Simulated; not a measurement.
# Ti2Co: other elements on the same sites

Aim: put other elements on the sites of Ti2Co (Ti → Ru), relax each crystal within the symmetry of the start, and see how size, gap and stability follow.

Method: DFT PBEsol, scalar-relativistic, plane waves, PAW.

2 further runs of the same task are left out: 2 set aside as unsound or not needed.

**1. The system as given**

It takes space group Fd-3m (No. 227, cubic). Conventional cell: a = 6.979 Å, b = 6.979 Å, c = 6.979 Å, α = 90.00°, β = 90.00°, γ = 90.00°. Ti (site symmetry -3m) is surrounded by 6 Ti at 2.47 Å. Co (site symmetry -43m) is surrounded by 12 Ti at 2.89 Å and 4 Co at 3.02 Å.

As a file:

```
Ti Co
1.0
     0.00000    3.48951    3.48951
     3.48951    0.00000    3.48951
     3.48951    3.48951    0.00000
Ti Co
4 2
Direct
  0.12500 0.12500 0.12500
  0.62500 0.12500 0.12500
  0.12500 0.12500 0.62500
  0.12500 0.62500 0.12500
  0.50000 0.50000 0.50000
  0.75000 0.75000 0.75000
```

This cell was relaxed beforehand with the same method: volume 14.16 Å³/atom, gap on the mesh none (metal), site moments up to 1.0 μB.

**2. The substitution Ti → Ru**

The start of CoRu2: fractional positions of relaxed Ti2Co, cell scaled by 0.957, a guess from tabulated radii. Atoms that may carry a moment start with parallel spins.

**3. A first look at the start (CoRu2)**

Input file input.yaml:

```yaml
crystal:
  lattice:
    - [0.0, 3.3386600099, 3.3386600099]
    - [3.3386600099, 0.0, 3.3386600099]
    - [3.3386600099, 3.3386600099, 0.0]
  atoms:
    - { symbol: Ru, position: [0.125, 0.125, 0.125] }
    - { symbol: Ru, position: [0.625, 0.125, 0.125] }
    - { symbol: Ru, position: [0.125, 0.125, 0.625] }
    - { symbol: Ru, position: [0.125, 0.625, 0.125] }
    - { symbol: Co, position: [0.5, 0.5, 0.5], spin: 3.0 }
    - { symbol: Co, position: [0.75, 0.75, 0.75], spin: 3.0 }
basis:
  ecutwfc: 420
kpoints:
  mp_grid: { grid: [6, 6, 6] }
hamiltonian:
  xc: pbesol
scf:
  occupations: { method: gaussian, width: 0.1 }
  lower_state_search: "off"
output:
  forces: true
  stress: true
  eigenvalues: true
  populations: true
magnetization:
  spin_polarized: true
```

Run with:

```sh
$ dft run input.yaml --threads 1 --pin off --max-ram 2560MiB --backend cpu --events-out ev --progress --plain --runs-dir out
```

Standard output, shortened:

```text
Warning: RAYON_NUM_THREADS=1 ignored (pool sized by the plan → 1); use --threads N
[...]
Pseudopotentials: kind: paw
Pseudopotential: Ru, paw, valence charge 16, recommended cutoff 420 eV (normal), Ru.paw
Pseudopotential: Co, paw, valence charge 17, recommended cutoff 420 eV (normal), Co.paw
Functional definition: PBEsol
[...]
Crystal: 6 atoms, lattice volume = 74.430 Å³
Basis set: ecut = 420 eV, 1459 PW (Γ), exchange–correlation on 64×64×64 points (8 copies of the dense FFT grid, shifted against one another)
Bands: 63, of which v1, the nominal top of the filled ones, is band 49 counted from 1 (48 counted from 0)
Symmetry: 48 space group operations
Space group: Fd-3m (ITA 227), of the structure as read, at distance tolerance 4.2e-5 Å
Magnetic group: BNS 227.128 (UNI 1630), of the structure as read, at distance tolerance 4.2e-5 Å
k-points: 16 of 216
[...]
Starting moments: Σ|m| = 6 μB on 2 of 6 sites
[...]
SCF iter   1: F=—  HF=-33450.557789 eV  |F-HF|=—  |Δ(HF+E_count)|=         —  Δρ=2.67e-1 (↑8.06e-2 ↓2.67e-1)  dr2=6.57e1  dr2_m=1.45e1  M=2.307 μB ∫|m|=2.454 μB  β_m=0.30  ethr=3.10e-3  ⟨swp⟩=5.8  Hψ=6764  notcnv=0  defer=2
[...]
spin=Collinear: Kerker preconditioning applied to the charge; magnetization (m = ρ↑ − ρ↓) channel mixes plain (no charge-response kernel on spin).
[...]
Magnetization: 4.9533 μB (51.4766 up, 46.5234 down)
Absolute magnetization: 5.1125 μB (∫|ρ↑−ρ↓|, with the PAW one-centre terms)
Spin contamination: 0.1521 ħ² per cell (⟨S²⟩ above its minimum at these occupations)
Per-site moments (μB) at R_I (Å): [(0.39483127440030863, 0.9738255173941123), (0.394831274400309, 0.9738255173941123), (0.39483127440030874, 0.9738255173941123), (0.3948312744003095, 0.9738255173941123), (1.662823929763922, 1.1419116385258874), (1.6628239297639227, 1.1419116385258874)]
Free energy (F): -33445.849489 eV
[...]
E sigma→0 (E₀):  -33445.827561 eV
Entropy (-TS):   -0.043856 eV (-7.309 meV/atom)
Fermi energy:    22.932706 eV
[...]
--- Forces (eV/Å), atoms counted from 1 ---
  atom   1  Ru     0.00000000    -0.00000000     0.00000000
  atom   2  Ru     0.00000000    -0.00000000     0.00000000
  atom   3  Ru     0.00000000    -0.00000000     0.00000000
  atom   4  Ru     0.00000000    -0.00000000     0.00000000
  atom   5  Co     0.00000000     0.00000000    -0.00000000
  atom   6  Co     0.00000000    -0.00000000     0.00000000
[...]
--- Stress (GPa, compression-positive) ---
       38.817278      -0.000000       0.000000
        0.000000      38.817278       0.000000
        0.000000       0.000000      38.817278
  P = ⅓ Tr σ = 38.8173 GPa (388.173 kbar)
--- Band table (eV; the first three rows and the last of 32) ---
[...]
--- Löwdin populations: 6 sites ---
  site symbol       q [e]    m [muB]
     0     Ru     16.0733     0.4454
     1     Ru     16.0733     0.4454
     2     Ru     16.0733     0.4454
     3     Ru     16.0733     0.4454
     4     Co     16.5125     1.6271
     5     Co     16.5125     1.6271
  spilling = 0.006957 (of n_electrons = 98.000000)
```

Wall time 19 s (1 thread of Arm Neoverse V2, shared host); peak memory 0.42 GiB.

Site by site:

```csv
atom,moment in the atom's sphere (μB),Löwdin electrons
Ru1,0.39,16.07
Ru2,0.39,16.07
Ru3,0.39,16.07
Ru4,0.39,16.07
Co5,1.66,16.51
Co6,1.66,16.51
```

The Löwdin counts miss 0.68 of the 98 electrons, which the atomic orbitals do not span, so they are no charges.

From the probe: pressure 38.8 GPa, largest force 0.00 eV/Å, gap on this mesh none (metal). Stress or forces are large, so a loose relaxation on a coarse mesh comes first.

**4. Coarse relaxation (CoRu2)**

Input file input.yaml:

```yaml
crystal:
  lattice:
    - [0.0, 3.3386600099, 3.3386600099]
    - [3.3386600099, 0.0, 3.3386600099]
    - [3.3386600099, 3.3386600099, 0.0]
  atoms:
    - { symbol: Ru, position: [0.125, 0.125, 0.125], spin: 0.43 }
    - { symbol: Ru, position: [0.625, 0.125, 0.125], spin: 0.43 }
    - { symbol: Ru, position: [0.125, 0.125, 0.625], spin: 0.43 }
    - { symbol: Ru, position: [0.125, 0.625, 0.125], spin: 0.43 }
    - { symbol: Co, position: [0.5, 0.5, 0.5], spin: 1.83 }
    - { symbol: Co, position: [0.75, 0.75, 0.75], spin: 1.83 }
basis:
  ecutwfc: 420
kpoints:
  mp_grid: { grid: [6, 6, 6] }
hamiltonian:
  xc: pbesol
scf:
  occupations: { method: gaussian, width: 0.1 }
output:
  forces: true
  stress: true
  eigenvalues: true
  populations: true
magnetization:
  spin_polarized: true
relax:
  adjacent_minimum: "off"
  f_tol: 0.05
  max_steps: 60
  cell: { stress_tol: 0.5 }
```

Run with:

```sh
$ dft run input.yaml --threads 1 --pin off --max-ram 2560MiB --backend cpu --events-out ev --progress --plain --runs-dir out
```

Standard output:

```text
Warning: RAYON_NUM_THREADS=1 ignored (pool sized by the plan → 1); use --threads N
Engine: dft, aarch64-unknown-linux-gnu
[... 4 set-up lines as earlier in the session ...]
  exchange = pbesol_x
  correlation = pbesol_c
Crystal: 6 atoms, lattice volume = 74.430 Å³
Basis set: ecut = 420 eV, 1459 PW (Γ), exchange–correlation on 64×64×64 points (8 copies of the dense FFT grid, shifted against one another)
Bands: 63, of which v1, the nominal top of the filled ones, is band 49 counted from 1 (48 counted from 0)
[... 2 set-up lines as earlier in the session ...]
Magnetic group: BNS 227.128 (UNI 1630), of the structure as read, at distance tolerance 4.2e-5 Å
k-points: 16 of 216
Non-local potential: Ru, projectors of the file, l = 0: 3, l = 1: 2, l = 2: 2, l = 3: 1
Non-local potential: Co, projectors of the file, l = 0: 3, l = 1: 2, l = 2: 3, l = 3: 1
PAW form: soft (Blöchl's): semilocal exchange-correlation on the pseudo side does not see the compensation charge
PAW frozen core: Ru, regenerated for the run's functional, and the local potential with it (the file was generated under x = pbe(κ = 0.804, μ = 0.2195149727645171), c = pbe(β = 0.06672455060314922))
PAW frozen core: Co, regenerated for the run's functional, and the local potential with it (the file was generated under x = pbe(κ = 0.804, μ = 0.2195149727645171), c = pbe(β = 0.06672455060314922))
PAW one-centre angular grid: Ru, 590 points (default); XC on 64 Gauss nodes
PAW one-centre angular grid: Co, 590 points (default); XC on 64 Gauss nodes
Initial density: superposition of atomic densities (chi_scale 0.1, normalization cell)
Starting moments: Σ|m| = 5.38 μB on 6 of 6 sites
Initial wavefunctions: pseudopotential atomic-orbital guess
Functional: x = pbesol(κ = 0.804, μ = 0.12345679012345678), c = pbesol(β = 0.046)
SCF iter   1: F=—  HF=-33449.456240 eV  |F-HF|=—  |Δ(HF+E_count)|=         —  Δρ=6.02e-2 (↑5.53e-2 ↓6.02e-2)  dr2=1.03e1  dr2_m=1.47e-1  M=4.710 μB ∫|m|=4.771 μB  β_m=0.30  ethr=3.10e-3  ⟨swp⟩=5.8  Hψ=6762  notcnv=0  defer=3
Mixer restart at iter 1: flushing history
preconditioner: auto → Kerker (q_TF=auto, 2.856 Å⁻¹)  [metal: Δε(μ)=0.019 eV  Ē_g=7.413 eV  σ=0.100 eV  W_gap=0.11  n_scr=26 (ndim 8)  ℏωp=30.4 eV  f_vac=0.000  D(μ)=8.41/eV (n_scr^D=112)]
spin=Collinear: Kerker preconditioning applied to the charge; magnetization (m = ρ↑ − ρ↓) channel mixes plain (no charge-response kernel on spin).
SCF iter   2: F=—  HF=-33446.251604 eV  |F-HF|=—  |Δ(HF+E_count)|=    3.20e0  Δρ=4.02e-2 (↑3.64e-2 ↓4.02e-2)  dr2=4.87e0  dr2_m=7.26e-2  M=4.681 μB ∫|m|=4.765 μB  β_m=0.58  ethr=3.10e-3  ⟨swp⟩=2.2  Hψ=2807  notcnv=0  defer=156
SCF iter   3: F=—  HF=-33445.823803 eV  |F-HF|=—  |Δ(HF+E_count)|=   4.28e-1  Δρ=1.36e-2 (↑1.36e-2 ↓9.78e-3)  dr2=1.37e-1  dr2_m=8.03e-3  M=4.674 μB ∫|m|=4.822 μB  β_m=0.56  ethr=3.10e-3  ⟨swp⟩=2.8  Hψ=3249  notcnv=0  defer=156
SCF iter   4: F=—  HF=-33445.813227 eV  |F-HF|=—  |Δ(HF+E_count)|=         —  Δρ=8.86e-3 (↑5.77e-3 ↓8.86e-3)  dr2=1.02e-1  dr2_m=1.62e-2  M=4.747 μB ∫|m|=4.889 μB  β_m=0.56  ethr=1.39e-4  ⟨swp⟩=2.1  Hψ=4189  notcnv=0  defer=167
Mixer restart at iter 4: flushing history
SCF iter   5: F=—  HF=-33445.831257 eV  |F-HF|=—  |Δ(HF+E_count)|=   1.80e-2  Δρ=5.92e-3 (↑5.92e-3 ↓5.15e-3)  dr2=2.85e-2  dr2_m=3.75e-3  M=4.835 μB ∫|m|=4.982 μB  β_m=0.54  ethr=1.04e-4  ⟨swp⟩=2.0  Hψ=2750  notcnv=0  defer=165
SCF iter   6: F=—  HF=-33445.840308 eV  |F-HF|=—  |Δ(HF+E_count)|=   9.05e-3  Δρ=2.87e-3 (↑2.87e-3 ↓1.73e-3)  dr2=4.54e-3  dr2_m=2.27e-3  M=4.863 μB ∫|m|=5.013 μB  β_m=0.65  ethr=2.91e-5  ⟨swp⟩=2.0  Hψ=3899  notcnv=0  defer=165
SCF iter   7: F=—  HF=-33445.847575 eV  |F-HF|=—  |Δ(HF+E_count)|=   7.27e-3  Δρ=3.74e-3 (↑1.42e-3 ↓3.74e-3)  dr2=9.85e-3  dr2_m=2.31e-3  M=4.932 μB ∫|m|=5.086 μB  β_m=0.82  ethr=4.64e-6  ⟨swp⟩=2.0  Hψ=3202  notcnv=0  defer=165
SCF iter   8: F=—  HF=-33445.849294 eV  |F-HF|=—  |Δ(HF+E_count)|=   1.72e-3  Δρ=7.40e-4 (↑7.28e-4 ↓7.40e-4)  dr2=4.77e-4  dr2_m=1.80e-4  M=4.940 μB ∫|m|=5.097 μB  β_m=0.80  ethr=4.64e-6  ⟨swp⟩=2.0  Hψ=2559  notcnv=0  defer=165
SCF iter   9: F=—  HF=-33445.849475 eV  |F-HF|=—  |Δ(HF+E_count)|=   1.81e-4  Δρ=2.09e-4 (↑2.09e-4 ↓1.59e-4)  dr2=4.97e-5  dr2_m=1.33e-5  M=4.946 μB ∫|m|=5.104 μB  β_m=0.90  ethr=4.86e-7  ⟨swp⟩=2.0  Hψ=3584  notcnv=0  defer=165
SCF iter  10: F=—  HF=-33445.849488 eV  |F-HF|=—  |Δ(HF+E_count)|=   1.29e-5  Δρ=1.17e-4 (↑1.17e-4 ↓5.42e-5)  dr2=9.64e-6  dr2_m=3.06e-6  M=4.951 μB ∫|m|=5.110 μB  β_m=0.95  ethr=5.08e-8  ⟨swp⟩=2.0  Hψ=2374  notcnv=0  defer=165
SCF iter  11: F=—  HF=-33445.849489 eV  |F-HF|=—  |Δ(HF+E_count)|=   1.29e-6  Δρ=2.17e-5 (↑2.17e-5 ↓1.34e-5)  dr2=2.30e-7  dr2_m=1.13e-7  M=4.953 μB ∫|m|=5.112 μB  β_m=0.98  ethr=9.84e-9  ⟨swp⟩=2.0  Hψ=3331  notcnv=0  defer=165
SCF iter  12: F=—  HF=-33445.849489 eV  |F-HF|=—  |Δ(HF+E_count)|=   2.40e-8  Δρ=1.11e-5 (↑2.04e-6 ↓1.11e-5)  dr2=1.10e-7  dr2_m=2.50e-8  M=4.953 μB ∫|m|=5.113 μB  β_m=0.99  ethr=2.34e-10  ⟨swp⟩=2.0  Hψ=3595  notcnv=0  defer=165
SCF iter  13: F=—  HF=-33445.849489 eV  |F-HF|=—  |Δ(HF+E_count)|=   1.13e-8  Δρ=3.89e-6 (↑6.63e-7 ↓3.89e-6)  dr2=1.45e-8  dr2_m=1.98e-9  M=4.953 μB ∫|m|=5.113 μB  β_m=0.99  ethr=1.13e-10  ⟨swp⟩=1.0  Hψ=2017  notcnv=0  defer=165
SCF iter  14: F=-33445.849489 eV  HF=-33445.849489 eV  |F-HF|=1.99e-9  |Δ(HF+E_count)|=  4.37e-10  Δρ=1.41e-6 (↑3.81e-7 ↓1.41e-6)  dr2=2.31e-9  dr2_m=2.16e-10  M=4.953 μB ∫|m|=5.113 μB  ethr=1.48e-11  ⟨swp⟩=8.6  Hψ=6261  notcnv=0
SCF 1 converged in 14 iterations: F = -33445.849489 eV  dr2 = 2.31e-9
relax step   1: F+E_penalty+E_count = -33445.84948934 eV  Δ(F+E_penalty+E_count) = +0.000e0 eV  max|allowed force component| = 1.503e-17 eV/Å  Δτ_max = 0.0000 Å  P = +38.817 GPa  Ω = 74.430 Å³  (14 SCF iters, dr2 threshold 1.00e-7 eV, accepted)
[... 20 lines left out ...]
relax step   2: F+E_penalty+E_count = -33446.88164214 eV  Δ(F+E_penalty+E_count) = -1.032e0 eV  max|allowed force component| = 4.086e-17 eV/Å  Δτ_max = 0.0000 Å  P = -4.703 GPa  Ω = 86.031 Å³  energy of the carried Pulay correction = -7.353e-3 eV  (11 SCF iters, dr2 threshold 6.00e-7 eV, accepted)
[... 14 lines left out ...]
relax step   3: F+E_penalty+E_count = -33446.90772077 eV  Δ(F+E_penalty+E_count) = -2.608e-2 eV  max|allowed force component| = 2.197e-17 eV/Å  Δτ_max = 0.0000 Å  P = -0.921 GPa  Ω = 84.607 Å³  energy of the carried Pulay correction = -6.508e-3 eV  (8 SCF iters, dr2 threshold 6.00e-7 eV, accepted)
[... 15 lines left out ...]
relax step   4: F+E_penalty+E_count = -33446.90887420 eV  Δ(F+E_penalty+E_count) = -1.153e-3 eV  max|allowed force component| = 4.240e-17 eV/Å  Δτ_max = 0.0000 Å  P = +0.030 GPa  Ω = 84.267 Å³  energy of the carried Pulay correction = -6.304e-3 eV  (10 SCF iters, dr2 threshold 6.00e-7 eV, accepted)
[... 17 lines left out ...]
relax step   5: F+E_penalty+E_count = -33446.92090483 eV  Δ(F+E_penalty+E_count) = -1.203e-2 eV  max|allowed force component| = 5.089e-17 eV/Å  Δτ_max = 0.0000 Å  P = +0.338 GPa  Ω = 84.267 Å³  stress off target by 3.38e-1 GPa  SCF on the basis re-selected at this cell (its energy is not comparable with the rows above)  (11 SCF iters)
basis re-selected at this cell: Δ(F+E_penalty+E_count) = -1.203e-2 eV, ΔP = +0.308 GPa vs the last step (what re-selecting the basis moved, of the pressure what is left beyond the Pulay correction that the steps carried, after the strain that the cell walked since its last selection, with what the two solves' SCF thresholds leave and, on support functions, any second-order correction that the steps lacked; it is no measure of the basis error at this ecutwfc). The dense FFT grid was sized anew with the basis: this SCF ran on 36×36×36 points, the steps before it on 32×32×32, so part of this shift can come from that change (see relax.cell in the input reference). This SCF's stress stands 3.38e-1 GPa from its target on what of the cell is left free (relax.cell.stress_tol is 5.00e-1 GPa) and its largest allowed force component is 5.09e-17 eV/Å (relax.f_tol is 5.00e-2 eV/Å): within both
an SCF from ferrimagnetic starting moments (0.43, 0.43, 0.43, 0.43, -1.95, 1.95 Bohr magnetons, atom by atom) was not made, so that it is not known whether that order lies lower: the deck asks for what bars it, or types moments that do (magnetization.spin_polarized, in the input reference, names some of the keys), or the run goes by scf.lower_state_search: light, the default, which as a rule tries one only behind a close that has lost an order of both signs, or on which an open d or half-filled 4f shell of a PAW file has lost a moment that was set nearer to Hund's than to what is left; or, under a Hubbard U, one that names an f shell that the input leaves bare beside given moments, or a larger moment for a shell of low spin that is given one. standard, with a start from the atoms, tries one behind each close (in a relaxation, ahead of its steps or at their end). To set out from that order, type those moments (crystal.atoms[].spin; where shells were raised to Hund's moment, beside crystal.symmetry.detect: false) under scf.lower_state_search: light. The bands of the close that named these starting moments, or of the one ahead of a search that led to it (under cold or Methfessel-Paxton smearing those of the Gaussian ahead of it) read a cost of +97.67 meV for the turn to them, carried on from a small turn (+97.67 by the pairs of d shells alone)
SCF converged after 11 iterations
Magnetization: 6.0994 μB (52.0497 up, 45.9503 down)
Absolute magnetization: 6.3241 μB (∫|ρ↑−ρ↓|, with the PAW one-centre terms)
Spin contamination: 0.1777 ħ² per cell (⟨S²⟩ above its minimum at these occupations)
Per-site moments (μB) at R_I (Å): [(0.5423317840357522, 1.0149672870839979), (0.5423317840357514, 1.0149672870839979), (0.5423317840357514, 1.0149672870839979), (0.542331784035753, 1.0149672870839979), (1.9463510229012748, 1.1901546397610037), (1.9463510229012746, 1.1901546397610037)]
Free energy (F): -33446.920905 eV
Harris-Foulkes:  -33446.920905 eV  (|F-HF|=5.26e-9)
Internal energy: -33446.871502 eV  (E = F + TS)
E sigma→0 (E₀):  -33446.896203 eV
Entropy (-TS):   -0.049403 eV (-8.234 meV/atom)
Fermi energy:    19.657121 eV
--- Per-component energies (eV) ---
  E_band       = -918.354200
  E_kinetic    = 2958.204169
  E_local      = -11829.426288  (includes V_loc(G=0)·N_el)
  E_nonlocal   = 2306.271548
  E_hartree    = 4436.229515
  E_xc         = -1067.917298
  E_vxc        = -1356.404950  (∫ρ·V_xc dr)
  E_paw        = -16567.726220  (= ΣΔE_a)
  E_vpaw       = -1869.461314  (= ΣTr[D̂ρ^β])
  E_aug_tail   = -0.000609  (compensation charges beyond the density's cutoff)
  E_ewald      = -13683.896342
  E_core_change = 1.390022  (= ΣΔE_core)
  E_smearing   = -0.049403  (= −TS)
  E_closure    = -0.000000  (closes the sum)
  Σ components = -33446.920905   (vs F -33446.920905, Δ=0.00e0)
--- Forces (eV/Å), atoms counted from 1 ---
  atom   1  Ru     0.00000000    -0.00000000     0.00000000
  atom   2  Ru     0.00000000    -0.00000000     0.00000000
  atom   3  Ru     0.00000000    -0.00000000     0.00000000
  atom   4  Ru     0.00000000    -0.00000000    -0.00000000
  atom   5  Co     0.00000000     0.00000000     0.00000000
  atom   6  Co    -0.00000000    -0.00000000    -0.00000000
  max |Σ_I F_I| component: 1.39e-17 eV/Å
--- Stress (GPa, compression-positive) ---
        0.337790       0.000000       0.000000
        0.000000       0.337790       0.000000
        0.000000       0.000000       0.337790
  P = ⅓ Tr σ = 0.3378 GPa (3.378 kbar)
--- Band table (eV; the first three rows and the last of 32) ---
  k-point 0 ↑: bands = ["-76.2776", "-76.2754", "-53.7770", "-53.4474", "-53.4474", "-53.4474", "-39.6743", "-39.6743", "-39.6743", "-39.6644", "-39.6644", "-39.6644", "-25.0874", "-24.0906", "-24.0906", "-24.0906", "-23.7723", "-23.7723", "-23.0992", "-23.0992", "-23.0992", "-22.9969", "-22.9969", "-22.9969", "11.1965", "11.9713", "13.4950", "13.4950", "13.4950", "14.8151", "14.8151", "14.8151", "14.8660", "14.8660", "16.7514", "16.7514", "17.1052", "17.1052", "17.1052", "17.1975", "17.1975", "17.1975", "17.4598", "17.4598", "19.3632", "19.3632", "19.3632", "19.8302", "19.8302", "19.8302", "19.9899", "19.9899", "22.1211", "22.5509", "22.5509", "22.5509", "22.7496", "22.7496", "22.7496", "25.8073", "26.8775", "26.8775", "27.2856"]
[... 3 lines left out ...]
--- Relaxed structure (4 steps of the walk, 4 accepted, 1 SCFs on fresh bases) ---
  F+E_penalty+E_count = -33446.92090483 eV   max|allowed force component| = 5.089e-17 eV/Å   (the final SCF, on the basis selected at the relaxed cell)
  cell:  # Å, volume = 84.2673 Å³
    - [3.3119918213821352e-34, 3.4797103097193123, 3.4797103097193123]
    - [3.4797103097193123, -4.585834829606031e-34, 3.4797103097193123]
    - [3.4797103097193123, 3.4797103097193123, 7.897826650988163e-34]
  atoms:
    - { symbol: Ru, position: [0.125, 0.125, 0.125] }
    - { symbol: Ru, position: [0.625, 0.125, 0.125] }
    - { symbol: Ru, position: [0.125, 0.125, 0.625] }
    - { symbol: Ru, position: [0.125, 0.625, 0.125] }
    - { symbol: Co, position: [0.5, 0.5, 0.5] }
    - { symbol: Co, position: [0.75, 0.75, 0.75] }
--- Löwdin populations: 6 sites ---
  site symbol       q [e]    m [muB]
     0     Ru     16.0977     0.6011
     1     Ru     16.0977     0.6011
     2     Ru     16.0977     0.6011
     3     Ru     16.0977     0.6011
     4     Co     16.4535     1.9033
     5     Co     16.4535     1.9033
  spilling = 0.007164 (of n_electrons = 98.000000)
```

Run time: 71 s. Hardware: 1 thread of Arm Neoverse V2, shared host; peak memory 0.49 GiB.

Relaxation path:

```csv
step,energy from step 1 (eV/cell),largest force component (eV/Å),pressure (GPa),volume (Å³)
1,0.0000,0.0000,38.82,74.43
2,-1.0322,0.0000,-4.70,86.03
3,-1.0582,0.0000,-0.92,84.61
4,-1.0594,0.0000,0.03,84.27
5,-1.0714,0.0000,0.34,84.27
```

Step 1 is the start. Step 5 repeats the geometry before it on a plane-wave basis chosen anew for that cell, so its energy need not be comparable with the rows above.

Lengths and angles in the start's conventional setting:

|  | before | after | change |
| --- | --- | --- | --- |
| a (Å) | 6.677 | 6.959 | +4.2 % |
| b (Å) | 6.677 | 6.959 | +4.2 % |
| c (Å) | 6.677 | 6.959 | +4.2 % |
| volume (Å³/atom) | 12.40 | 14.04 | +13.2 % |
| shortest distance (Å) | 2.361 | 2.461 | +4.2 % |
| space group (0.01 Å) | Fd-3m | Fd-3m | same |

The run keeps the 48 symmetry operations of the start, so it could not have lowered the symmetry.

Site by site:

| atom | moment in the atom's sphere (μB) | Löwdin electrons |
| --- | --- | --- |
| Ru1 | 0.54 | 16.10 |
| Ru2 | 0.54 | 16.10 |
| Ru3 | 0.54 | 16.10 |
| Ru4 | 0.54 | 16.10 |
| Co5 | 1.95 | 16.45 |
| Co6 | 1.95 | 16.45 |

The Löwdin counts miss 0.70 of the 98 electrons, which the atomic orbitals do not span, so they are no charges.

(Part 1 of 2 ends here.)
